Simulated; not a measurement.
# InWSe4: from a guess to a relaxed structure, part 2 of 3

The task: take a trial cell of InWSe4 to zero force and stress.

DFT PBE+D3(BJ), scalar-relativistic, plane waves, PAW. Earlier steps stand in the parts before.

## Step 3: Rough relaxation on the coarse mesh

input.yaml

```yaml
crystal:
  lattice:
    - [4.13448144, 0.0, 0.0]
    - [-2.06724072, 3.58056596, 0.0]
    - [0.0, 0.0, 12.2356176]
  atoms:
    - { symbol: In, position: [0.0, 0.0, 0.13181485] }
    - { symbol: W, position: [0.66666667, 0.33333333, 0.62989695] }
    - { symbol: Se, position: [0.66666667, 0.33333333, 0.2636297] }
    - { symbol: Se, position: [0.33333333, 0.66666667, 0.0] }
    - { symbol: Se, position: [0.33333333, 0.66666667, 0.74255488] }
    - { symbol: Se, position: [0.0, 0.0, 0.52107481] }
basis:
  ecutwfc: 420
kpoints:
  mp_grid: { grid: [6, 6, 2] }
hamiltonian:
  xc: pbe
  dispersion: d3bj
scf:
  occupations: { method: gaussian, width: 0.1 }
  lower_state_search: "off"
output:
  forces: true
  stress: true
  eigenvalues: true
relax:
  adjacent_minimum: "off"
  f_tol: 0.04
  max_steps: 70
  cell: { stress_tol: 0.4 }
```

Command:

```sh
dft run input.yaml --threads 1 --pin off --max-ram 2560MiB --backend cpu --events-out ev --progress --plain --runs-dir out
```

Output:

```text
Warning: RAYON_NUM_THREADS=1 ignored (pool sized by the plan → 1); use --threads N
Engine: dft, aarch64-unknown-linux-gnu
Pseudopotentials: kind: paw
Pseudopotential: In, paw, valence charge 13, recommended cutoff 420 eV (normal), In.paw
Pseudopotential: W, paw, valence charge 14, recommended cutoff 420 eV (normal), W.paw
Pseudopotential: Se, paw, valence charge 16, recommended cutoff 420 eV (normal), Se.paw
Functional definition: PBE
  parameter kappa = 0.804
  parameter beta = 0.06672455060314922
  exchange = pbe_x(kappa = kappa, mu = beta*pi^2/3)
  correlation = pbe_c(beta = beta)
Crystal: 6 atoms, lattice volume = 181.133 Å³
Basis set: ecut = 420 eV, 3533 PW (Γ), exchange–correlation on 60×60×180 points (8 copies of the dense FFT grid, shifted against one another)
Bands: 55, of which v1, the nominal top of the filled ones, is band 46 counted from 1 (45 counted from 0)
Symmetry: 6 space group operations
Space group: P3m1 (ITA 156), of the structure as read, at distance tolerance 5.7e-5 Å
k-points: 14 of 72 (time reversal used)
Non-local potential: In, projectors of the file, l = 0: 2, l = 1: 2, l = 2: 2, l = 3: 2
Non-local potential: W, projectors of the file, l = 0: 3, l = 1: 2, l = 2: 2, l = 3: 1
Non-local potential: Se, projectors of the file, l = 0: 2, l = 1: 2, l = 2: 3, l = 3: 1
PAW form: soft (Blöchl's): semilocal exchange-correlation on the pseudo side does not see the compensation charge
PAW one-centre angular grid: In, 590 points (default); XC on 64 Gauss nodes
PAW one-centre angular grid: W, 590 points (default); XC on 64 Gauss nodes
PAW one-centre angular grid: Se, 590 points (default); XC on 64 Gauss nodes
Initial density: superposition of atomic densities (neutral atoms: chi_scale 0, normalization atom), corrected by the library's trained network
Initial wavefunctions: pseudopotential atomic-orbital guess
Functional: x = pbe(κ = 0.804, μ = 0.2195149727645171), c = pbe(β = 0.06672455060314922)
SCF iter   1: F=—  HF=-37860.293093 eV  |F-HF|=—  |Δ(HF+E_count)|=         —  Δρ=2.11e-2  dr2=6.76e0  ethr=1.77e-3  ⟨swp⟩=6.1  Hψ=2721  notcnv=0
preconditioner: auto → LDOS  [metal: Δε(μ)=0.013 eV  Ē_g=9.937 eV  σ=0.100 eV  W_gap=0.07  n_scr=50 (ndim 8)  ℏωp=18.1 eV  f_vac=0.139  D(μ)=15.29/eV (n_scr^D=188)  β→1.0]
SCF iter   2: F=—  HF=-37860.207247 eV  |F-HF|=—  |Δ(HF+E_count)|=   8.58e-2  Δρ=4.28e-3  dr2=8.55e-2  ethr=1.77e-3  ⟨swp⟩=1.6  Hψ=912  notcnv=0  defer=5
SCF iter   3: F=—  HF=-37860.209064 eV  |F-HF|=—  |Δ(HF+E_count)|=   1.82e-3  Δρ=3.64e-3  dr2=2.02e-2  ethr=9.39e-5  ⟨swp⟩=2.0  Hψ=790  notcnv=0  defer=37
SCF iter   4: F=—  HF=-37860.205508 eV  |F-HF|=—  |Δ(HF+E_count)|=   3.56e-3  Δρ=9.30e-4  dr2=7.31e-3  ethr=2.22e-5  ⟨swp⟩=2.0  Hψ=1192  notcnv=0  defer=37
SCF iter   5: F=—  HF=-37860.205297 eV  |F-HF|=—  |Δ(HF+E_count)|=   2.10e-4  Δρ=3.54e-4  dr2=1.30e-3  ethr=8.03e-6  ⟨swp⟩=1.0  Hψ=726  notcnv=0  defer=37
SCF iter   6: F=—  HF=-37860.205213 eV  |F-HF|=—  |Δ(HF+E_count)|=   8.45e-5  Δρ=1.69e-4  dr2=3.06e-4  ethr=1.43e-6  ⟨swp⟩=1.0  Hψ=726  notcnv=0  defer=37
SCF iter   7: F=—  HF=-37860.205196 eV  |F-HF|=—  |Δ(HF+E_count)|=   1.62e-5  Δρ=4.17e-5  dr2=1.07e-5  ethr=3.36e-7  ⟨swp⟩=1.7  Hψ=741  notcnv=0  defer=37
SCF iter   8: F=—  HF=-37860.205197 eV  |F-HF|=—  |Δ(HF+E_count)|=   7.26e-7  Δρ=1.77e-5  dr2=1.95e-6  ethr=1.18e-8  ⟨swp⟩=1.9  Hψ=783  notcnv=0  defer=37
SCF iter   9: F=-37860.205197 eV  HF=-37860.205197 eV  |F-HF|=5.98e-8  |Δ(HF+E_count)|=   1.39e-8  Δρ=6.02e-6  dr2=9.09e-8  ethr=1.10e-10  ⟨swp⟩=8.9  Hψ=3297  notcnv=0
SCF 1 converged in 9 iterations: F = -37860.205197 eV  dr2 = 9.09e-8
relax step   1: F+E_penalty+E_count = -37860.20519713 eV  Δ(F+E_penalty+E_count) = +0.000e0 eV  max|allowed force component| = 8.297e-1 eV/Å  Δτ_max = 0.0000 Å  P = -10.484 GPa  Ω = 181.133 Å³  (9 SCF iters, dr2 threshold 1.00e-7 eV, accepted)
Crystal: 6 atoms, lattice volume = 159.958 Å³
Basis set: ecut = 420 eV, 3159 PW (Γ), exchange–correlation on 60×60×180 points (8 copies of the dense FFT grid, shifted against one another)
Initial density: handed on by an earlier stage of this run
Initial wavefunctions: those handed on with the density
SCF iter   1: F=—  HF=-37861.496646 eV  |F-HF|=—  |Δ(HF+E_count)|=         —  Δρ=1.21e-2  dr2=3.18e0  ethr=3.10e-3  ⟨swp⟩=6.1  Hψ=2500  notcnv=0  defer=8
preconditioner: auto → LDOS  [metal: Δε(μ)=0.051 eV  Ē_g=10.792 eV  σ=0.100 eV  W_gap=0.28  n_scr=50 (ndim 8)  ℏωp=19.3 eV  f_vac=0.110  D(μ)=6.78/eV (n_scr^D=52)  β→1.0]
SCF iter   2: F=—  HF=-37861.582244 eV  |F-HF|=—  |Δ(HF+E_count)|=   8.56e-2  Δρ=2.78e-2  dr2=1.15e1  ethr=3.10e-3  ⟨swp⟩=2.0  Hψ=974  notcnv=0  defer=45  recentre
SCF iter   3: F=—  HF=-37861.379426 eV  |F-HF|=—  |Δ(HF+E_count)|=   2.03e-1  Δρ=7.07e-3  dr2=1.10e0  ethr=3.10e-3  ⟨swp⟩=2.0  Hψ=810  notcnv=0  defer=45
SCF iter   4: F=—  HF=-37861.349647 eV  |F-HF|=—  |Δ(HF+E_count)|=   2.98e-2  Δρ=3.35e-3  dr2=8.09e-2  ethr=1.21e-3  ⟨swp⟩=1.1  Hψ=866  notcnv=0  defer=47
SCF iter   5: F=—  HF=-37861.348474 eV  |F-HF|=—  |Δ(HF+E_count)|=   1.17e-3  Δρ=2.42e-3  dr2=4.74e-2  ethr=8.89e-5  ⟨swp⟩=1.1  Hψ=756  notcnv=0  defer=45
SCF iter   6: F=—  HF=-37861.347521 eV  |F-HF|=—  |Δ(HF+E_count)|=   9.53e-4  Δρ=1.14e-3  dr2=1.20e-2  ethr=5.21e-5  ⟨swp⟩=1.0  Hψ=723  notcnv=0  defer=45
SCF iter   7: F=—  HF=-37861.347358 eV  |F-HF|=—  |Δ(HF+E_count)|=   1.62e-4  Δρ=2.94e-4  dr2=1.47e-3  ethr=1.32e-5  ⟨swp⟩=1.0  Hψ=723  notcnv=0  defer=45
SCF iter   8: F=—  HF=-37861.347329 eV  |F-HF|=—  |Δ(HF+E_count)|=   2.93e-5  Δρ=1.18e-4  dr2=2.32e-4  ethr=1.62e-6  ⟨swp⟩=1.0  Hψ=723  notcnv=0  defer=45
SCF iter   9: F=—  HF=-37861.347320 eV  |F-HF|=—  |Δ(HF+E_count)|=   8.63e-6  Δρ=3.11e-5  dr2=1.25e-5  ethr=2.55e-7  ⟨swp⟩=1.0  Hψ=723  notcnv=0  defer=45
SCF iter  10: F=—  HF=-37861.347320 eV  |F-HF|=—  |Δ(HF+E_count)|=   3.52e-7  Δρ=1.55e-5  dr2=2.55e-6  ethr=1.38e-8  ⟨swp⟩=1.5  Hψ=737  notcnv=0  defer=45
SCF iter  11: F=—  HF=-37861.347320 eV  |F-HF|=—  |Δ(HF+E_count)|=   1.04e-7  Δρ=7.71e-6  dr2=6.40e-7  ethr=6.59e-10  ⟨swp⟩=10.1  Hψ=3152  notcnv=0
SCF iter  12: F=-37861.347320 eV  HF=-37861.347320 eV  |F-HF|=5.38e-8  |Δ(HF+E_count)|=   1.42e-8  Δρ=2.82e-6  dr2=6.06e-8  ethr=6.59e-10  ⟨swp⟩=3.0  Hψ=2090  notcnv=0
SCF 2 converged in 12 iterations: F = -37861.347320 eV  dr2 = 6.06e-8
relax step   2: F+E_penalty+E_count = -37861.34731975 eV  Δ(F+E_penalty+E_count) = -1.142e0 eV  max|allowed force component| = 6.232e-1 eV/Å  Δτ_max = 0.0613 Å  P = -4.029 GPa  Ω = 159.958 Å³  energy of the carried Pulay correction = +2.535e-3 eV  (12 SCF iters, dr2 threshold 6.00e-7 eV, accepted)
Crystal: 6 atoms, lattice volume = 143.246 Å³
Basis set: ecut = 420 eV, 2823 PW (Γ), exchange–correlation on 60×60×180 points (8 copies of the dense FFT grid, shifted against one another)
iter 1 solved again at ethr=1.78e-3 eV; its pass at ethr=3.10e-3 eV (dr2=1.62e0 eV) is discarded
SCF iter   1: F=—  HF=-37861.998294 eV  |F-HF|=—  |Δ(HF+E_count)|=         —  Δρ=1.20e-2  dr2=1.61e0  ethr=1.78e-3  ⟨swp⟩=1.2  Hψ=3817  notcnv=0
preconditioner: auto → LDOS  [metal: Δε(μ)=0.072 eV  Ē_g=11.088 eV  σ=0.100 eV  W_gap=0.39  n_scr=50 (ndim 8)  ℏωp=20.3 eV  f_vac=0.058  D(μ)=4.04/eV (n_scr^D=38)  β→1.0]
SCF iter   2: F=—  HF=-37861.924566 eV  |F-HF|=—  |Δ(HF+E_count)|=   7.37e-2  Δρ=5.66e-3  dr2=1.14e-1  ethr=1.77e-3  ⟨swp⟩=3.0  Hψ=1025  notcnv=0
SCF iter   3: F=—  HF=-37861.903314 eV  |F-HF|=—  |Δ(HF+E_count)|=   2.13e-2  Δρ=2.17e-3  dr2=3.42e-2  ethr=1.25e-4  ⟨swp⟩=2.0  Hψ=1236  notcnv=0  defer=49
SCF iter   4: F=—  HF=-37861.899900 eV  |F-HF|=—  |Δ(HF+E_count)|=   3.41e-3  Δρ=7.40e-4  dr2=5.57e-3  ethr=3.76e-5  ⟨swp⟩=2.0  Hψ=818  notcnv=0  defer=49
SCF iter   5: F=—  HF=-37861.899548 eV  |F-HF|=—  |Δ(HF+E_count)|=   3.52e-4  Δρ=1.62e-4  dr2=1.27e-4  ethr=6.12e-6  ⟨swp⟩=2.0  Hψ=756  notcnv=0  defer=49
SCF iter   6: F=—  HF=-37861.899554 eV  |F-HF|=—  |Δ(HF+E_count)|=   5.66e-6  Δρ=5.57e-5  dr2=1.06e-5  ethr=1.40e-7  ⟨swp⟩=2.0  Hψ=1308  notcnv=0  defer=49
SCF iter   7: F=—  HF=-37861.899552 eV  |F-HF|=—  |Δ(HF+E_count)|=   1.94e-6  Δρ=1.68e-5  dr2=7.43e-7  ethr=1.16e-8  ⟨swp⟩=2.0  Hψ=1335  notcnv=0  defer=49
SCF iter   8: F=-37861.899552 eV  HF=-37861.899552 eV  |F-HF|=2.89e-8  |Δ(HF+E_count)|=   2.16e-8  Δρ=4.26e-6  dr2=4.88e-8  ethr=6.59e-10  ⟨swp⟩=9.6  Hψ=3442  notcnv=0
WARN: dispersion: an atom stands within reach of a switch of its C6 between two reference coordination numbers of its element: through that C6 alone, e_disp changes by 0.025 eV or more while the distances to its neighbours run over a stretch of 0.05 Å that contains this geometry (sites counted from 0 in the run's list of atoms or, in a supercell that it derives, in that cell's: here a list of 6) — site 1 (W): coordination number 6.607 (about 6.39 to 6.82 with every neighbour 0.05 Å farther or nearer), switch near 6.422 between the references 10.915 (weight 1.00) and 1.929 (weight 0.00), e_disp changing by some 0.12 eV. This is how the published method behaves, and the energy and the forces stay consistent. Where you compare this geometry's total energy with another's, compare their components.e_disp too, and, where the geometries are yours to choose, keep both on one side of the switch, which a site's coordination number tells: a relaxation that ends in reach of it can search the other side under relax.adjacent_minimum: search, except where no move that the cell, the constraints and the symmetry allow carries the atom there
SCF 3 converged in 8 iterations: F = -37861.899552 eV  dr2 = 4.88e-8
relax step   3: F+E_penalty+E_count = -37861.89955161 eV  Δ(F+E_penalty+E_count) = -5.522e-1 eV  max|allowed force component| = 5.999e-1 eV/Å  Δτ_max = 0.1727 Å  P = -1.287 GPa  Ω = 143.246 Å³  energy of the carried Pulay correction = +4.968e-3 eV  (8 SCF iters, dr2 threshold 6.00e-7 eV, accepted)
[... 12 lines left out ...]
relax step   4: F+E_penalty+E_count = -37862.16358882 eV  Δ(F+E_penalty+E_count) = -2.640e-1 eV  max|allowed force component| = 9.234e-1 eV/Å  Δτ_max = 0.1948 Å  P = -0.256 GPa  Ω = 133.932 Å³  energy of the carried Pulay correction = +6.541e-3 eV  (7 SCF iters, dr2 threshold 6.00e-7 eV, accepted)
[... 13 lines left out ...]
relax step   5: F+E_penalty+E_count = -37862.30666348 eV  Δ(F+E_penalty+E_count) = -1.431e-1 eV  max|allowed force component| = 5.388e-1 eV/Å  Δτ_max = 0.1009 Å  P = +2.115 GPa  Ω = 130.095 Å³  energy of the carried Pulay correction = +7.243e-3 eV  (8 SCF iters, dr2 threshold 6.00e-7 eV, accepted)
[... 13 lines left out ...]
relax step   6: F+E_penalty+E_count = -37862.39886662 eV  Δ(F+E_penalty+E_count) = -9.220e-2 eV  max|allowed force component| = 3.025e-1 eV/Å  Δτ_max = 0.1227 Å  P = +1.202 GPa  Ω = 136.445 Å³  energy of the carried Pulay correction = +6.099e-3 eV  (8 SCF iters, dr2 threshold 6.00e-7 eV, accepted)
[... 13 lines left out ...]
relax step   7: F+E_penalty+E_count = -37862.41873791 eV  Δ(F+E_penalty+E_count) = -1.987e-2 eV  max|allowed force component| = 7.417e-2 eV/Å  Δτ_max = 0.0869 Å  P = -0.015 GPa  Ω = 139.635 Å³  energy of the carried Pulay correction = +5.557e-3 eV  (8 SCF iters, dr2 threshold 6.00e-7 eV, accepted)
[... 9 lines left out ...]
relax step   8: F+E_penalty+E_count = -37862.41922598 eV  Δ(F+E_penalty+E_count) = -4.881e-4 eV  max|allowed force component| = 8.340e-3 eV/Å  Δτ_max = 0.0068 Å  P = +0.037 GPa  Ω = 139.770 Å³  energy of the carried Pulay correction = +5.535e-3 eV  (5 SCF iters, dr2 threshold 3.44e-7 eV, accepted)
Basis set: ecut = 420 eV, 2727 PW (Γ), exchange–correlation on 48×48×180 points (8 copies of the dense FFT grid, shifted against one another)
Initial wavefunctions: pseudopotential atomic-orbital guess (no wavefunctions were taken with the density)
iter 1 solved again at ethr=1.89e-7 eV; its pass at ethr=3.10e-3 eV (dr2=1.72e-4 eV) is discarded
SCF iter   1: F=—  HF=-37862.412630 eV  |F-HF|=—  |Δ(HF+E_count)|=         —  Δρ=5.40e-4  dr2=1.57e-5  ethr=1.89e-7  ⟨swp⟩=3.6  Hψ=4565  notcnv=0
preconditioner: auto → LDOS  [insulator: Δε(μ)=0.137 eV  Ē_g=11.137 eV  σ=0.100 eV  W_gap=0.66  n_scr=52 (ndim 8)  ℏωp=20.6 eV  f_vac=0.080  D(μ)=4.14/eV (n_scr^D=38)  ε∞_Penn≈4.4  β→1.0]
SCF iter   2: F=—  HF=-37862.416321 eV  |F-HF|=—  |Δ(HF+E_count)|=   3.69e-3  Δρ=4.42e-5  dr2=2.54e-6  ethr=1.73e-8  ⟨swp⟩=2.0  Hψ=1405  notcnv=0
SCF iter   3: F=—  HF=-37862.416318 eV  |F-HF|=—  |Δ(HF+E_count)|=   3.00e-6  Δρ=1.81e-5  dr2=2.53e-7  ethr=2.79e-9  ⟨swp⟩=2.0  Hψ=1391  notcnv=0
SCF iter   4: F=—  HF=-37862.416320 eV  |F-HF|=—  |Δ(HF+E_count)|=   1.83e-6  Δρ=3.90e-6  dr2=1.71e-8  ethr=2.78e-10  ⟨swp⟩=2.0  Hψ=1389  notcnv=0
SCF iter   5: F=-37862.416320 eV  HF=-37862.416320 eV  |F-HF|=5.09e-10  |Δ(HF+E_count)|=   8.02e-8  Δρ=6.81e-7  dr2=2.55e-9  ethr=4.22e-12  ⟨swp⟩=6.2  Hψ=3033  notcnv=0
SCF 9 converged in 5 iterations: F = -37862.416320 eV  dr2 = 2.55e-9
relax step   9: F+E_penalty+E_count = -37862.41632010 eV  Δ(F+E_penalty+E_count) = +2.906e-3 eV  max|allowed force component| = 9.114e-3 eV/Å  Δτ_max = 0.0000 Å  P = +0.029 GPa  Ω = 139.770 Å³  stress off target by 6.19e-2 GPa  SCF on the basis re-selected at this cell (its energy is not comparable with the rows above)  (5 SCF iters)
basis re-selected at this cell: Δ(F+E_penalty+E_count) = +2.906e-3 eV, ΔP = -0.008 GPa vs the last step (what re-selecting the basis moved, of the pressure what is left beyond the Pulay correction that the steps carried, after the strain that the cell walked since its last selection, with what the two solves' SCF thresholds leave and, on support functions, any second-order correction that the steps lacked; it is no measure of the basis error at this ecutwfc). The dense FFT grid was sized anew with the basis: this SCF ran on 24×24×90 points, the steps before it on 30×30×90, so part of this shift can come from that change (see relax.cell in the input reference). This SCF's stress stands 6.19e-2 GPa from its target on what of the cell is left free (relax.cell.stress_tol is 4.00e-1 GPa) and its largest allowed force component is 9.11e-3 eV/Å (relax.f_tol is 4.00e-2 eV/Å): within both
SCF converged after 5 iterations
Free energy (F): -37862.416320 eV
Harris-Foulkes:  -37862.416320 eV  (|F-HF|=5.09e-10)
Internal energy: -37862.395603 eV  (E = F + TS)
E sigma→0 (E₀):  -37862.405962 eV
Entropy (-TS):   -0.020717 eV (-3.453 meV/atom)
Fermi energy:    10.006346 eV
--- Per-component energies (eV) ---
  E_band       = -1694.384386
  E_kinetic    = 1167.094163
  E_local      = -12466.419650  (includes V_loc(G=0)·N_el)
  E_nonlocal   = -2011.444614
  E_hartree    = 5951.869371
  E_xc         = -898.075413
  E_vxc        = -729.710250  (∫ρ·V_xc dr)
  E_paw        = -20365.647182  (= ΣΔE_a)
  E_vpaw       = 442.359308  (= ΣTr[D̂ρ^β])
  E_aug_tail   = -0.002465  (compensation charges beyond the density's cutoff)
  E_ewald      = -9237.422230
  E_disp       = -2.347584  (pairwise vdW)
  E_smearing   = -0.020717  (= −TS)
  E_closure    = 0.000000  (closes the sum)
  Σ components = -37862.416320   (vs F -37862.416320, Δ=0.00e0)
--- Forces (eV/Å), atoms counted from 1 ---
  atom   1  In    -0.00000000    -0.00000000    -0.00243678
  atom   2  W      0.00000000     0.00000000     0.00429259
  atom   3  Se     0.00000000     0.00000000     0.00911641
  atom   4  Se     0.00000000    -0.00000000    -0.00728174
  atom   5  Se     0.00000000     0.00000000     0.00349309
  atom   6  Se     0.00000000     0.00000000    -0.00717190
  max |Σ_I F_I| component: 1.17e-5 eV/Å
--- Stress (GPa, compression-positive) ---
        0.012358       0.000000       0.000000
        0.000000       0.012358      -0.000000
        0.000000      -0.000000       0.061862
  P = ⅓ Tr σ = 0.0289 GPa (0.289 kbar)
--- Band table (eV; the first three rows and the last of 14) ---
  k-point 0: bands = ["-64.5919", "-37.8643", "-37.8643", "-37.8546", "-37.8546", "-37.8446", "-37.8446", "-37.8334", "-37.8309", "-37.8309", "-37.8178", "-37.2200", "-37.2200", "-37.2085", "-37.2085", "-37.2058", "-37.2058", "-37.1995", "-37.1941", "-37.1941", "-37.1878", "-28.8297", "-28.8297", "-28.6887", "-4.6563", "-4.3531", "-4.3531", "-4.3187", "-4.1822", "-4.1822", "-3.9369", "-3.5145", "-3.0420", "3.4872", "4.5525", "6.4374", "6.4374", "6.7141", "8.9171", "9.4532", "9.4532", "9.8469", "9.8921", "9.8921", "10.4653", "10.4653", "10.7867", "10.7867", "12.8953", "13.6886", "13.6886", "15.1789", "15.4144", "15.7339", "17.3064"]
  k-point 1: bands = ["-64.5919", "-37.8643", "-37.8643", "-37.8546", "-37.8546", "-37.8446", "-37.8446", "-37.8334", "-37.8309", "-37.8309", "-37.8178", "-37.2200", "-37.2200", "-37.2085", "-37.2085", "-37.2058", "-37.2058", "-37.1995", "-37.1941", "-37.1941", "-37.1878", "-28.8297", "-28.8297", "-28.6887", "-4.6483", "-4.3531", "-4.3531", "-4.3246", "-4.1822", "-4.1822", "-3.9808", "-3.4113", "-3.1067", "3.7941", "4.0587", "6.4374", "6.4374", "7.5242", "7.9752", "9.4533", "9.4533", "9.8881", "9.8881", "10.0901", "10.4805", "10.4805", "10.7749", "10.7749", "13.2422", "13.6889", "13.6889", "14.9635", "15.3786", "15.5640", "17.3064"]
  k-point 2: bands = ["-64.5909", "-37.8643", "-37.8638", "-37.8546", "-37.8541", "-37.8448", "-37.8447", "-37.8332", "-37.8311", "-37.8310", "-37.8176", "-37.2199", "-37.2195", "-37.2085", "-37.2080", "-37.2060", "-37.2059", "-37.1992", "-37.1943", "-37.1942", "-37.1876", "-28.8605", "-28.8369", "-28.6823", "-4.5138", "-4.3272", "-4.3046", "-4.2764", "-4.2491", "-4.1857", "-3.6206", "-3.3673", "-2.6301", "3.8449", "4.8293", "5.5969", "6.5902", "7.2309", "7.4937", "8.4964", "8.5097", "8.8432", "9.3043", "9.5169", "9.9051", "10.5248", "10.8143", "10.8779", "12.7387", "13.5104", "13.5995", "15.4678", "16.4839", "16.7893", "16.9301"]
  k-point 13: bands = ["-64.5873", "-37.8633", "-37.8629", "-37.8536", "-37.8532", "-37.8454", "-37.8449", "-37.8325", "-37.8315", "-37.8312", "-37.8167", "-37.2189", "-37.2188", "-37.2075", "-37.2074", "-37.2063", "-37.2062", "-37.1984", "-37.1946", "-37.1945", "-37.1867", "-28.9147", "-28.9146", "-28.6599", "-4.6155", "-4.6081", "-4.2189", "-4.2188", "-4.1451", "-2.8546", "-2.8484", "-1.5469", "-1.5314", "4.4694", "4.6724", "5.0278", "5.0629", "6.1531", "6.1573", "6.2897", "6.6750", "6.6846", "6.8425", "8.5635", "8.6026", "10.5011", "10.8644", "11.0343", "12.1973", "13.1529", "13.3275", "14.2428", "14.9391", "16.3213", "17.2177"]
--- Relaxed structure (8 steps of the walk, 8 accepted, 1 SCFs on fresh bases) ---
  F+E_penalty+E_count = -37862.41632010 eV   max|allowed force component| = 9.114e-3 eV/Å   (the final SCF, on the basis selected at the relaxed cell)
  cell:  # Å, volume = 139.7697 Å³
    - [3.4943055949592736, 2.2517247848447776e-33, 3.00229971312637e-33]
    - [-1.7471527974796368, 3.026157413820828, -9.880085086774923e-18]
    - [5.553143685594162e-33, -3.376252367720798e-17, 13.217841808374326]
  atoms:
    - { symbol: In, position: [6.476921494556344e-19, 1.2953842989112694e-18, 0.14205804490937798] }
    - { symbol: W, position: [0.6666666666666666, 0.33333333333333326, 0.6211263745418334] }
    - { symbol: Se, position: [0.6666666666666666, 0.33333333333333326, 0.2770901419107085] }
    - { symbol: Se, position: [0.33333333333333326, 0.6666666666666665, 0.006326813675212754] }
    - { symbol: Se, position: [0.33333333333333326, 0.6666666666666665, 0.7421862414971628] }
    - { symbol: Se, position: [-1.3209833470312748e-18, -2.6419666940625526e-18, 0.5001835734657047] }
```

Wall time 4.2 min (1 thread of Arm Neoverse N1, shared host); peak memory 0.47 GiB.

Relaxation path:

```
step  E - E(step 1) (eV/cell)  largest force component (eV/Å)  pressure (GPa)  volume (Å³)
   1                   0.0000                          0.8297          -10.48       181.13
   2                  -1.1421                          0.6232           -4.03       159.96
   3                  -1.6944                          0.5999           -1.29       143.25
   4                  -1.9584                          0.9234           -0.26       133.93
   5                  -2.1015                          0.5388            2.12       130.09
   6                  -2.1937                          0.3025            1.20       136.44
   7                  -2.2135                          0.0742           -0.01       139.63
   8                  -2.2140                          0.0083            0.04       139.77
   9                  -2.2111                          0.0091            0.03       139.77
```

Step 1 is the start. Step 9 repeats the geometry before it on a plane-wave basis chosen anew for that cell, so its energy need not be comparable with the rows above.

|  | before | after | change |
| --- | --- | --- | --- |
| a (Å) | 4.134 | 3.494 | -15.5 % |
| b (Å) | 4.134 | 3.494 | -15.5 % |
| c (Å) | 12.236 | 13.218 | +8.0 % |
| volume (Å³/atom) | 30.19 | 23.29 | -22.8 % |
| shortest distance (Å) | 2.733 | 2.574 | -5.8 % |
| space group (0.01 Å) | P3m1 | P3m1 | same |

Forces and stress were held to the start's 6 operations: a distortion of lower symmetry was not tested.

(Part 2 of 3 ends here.)
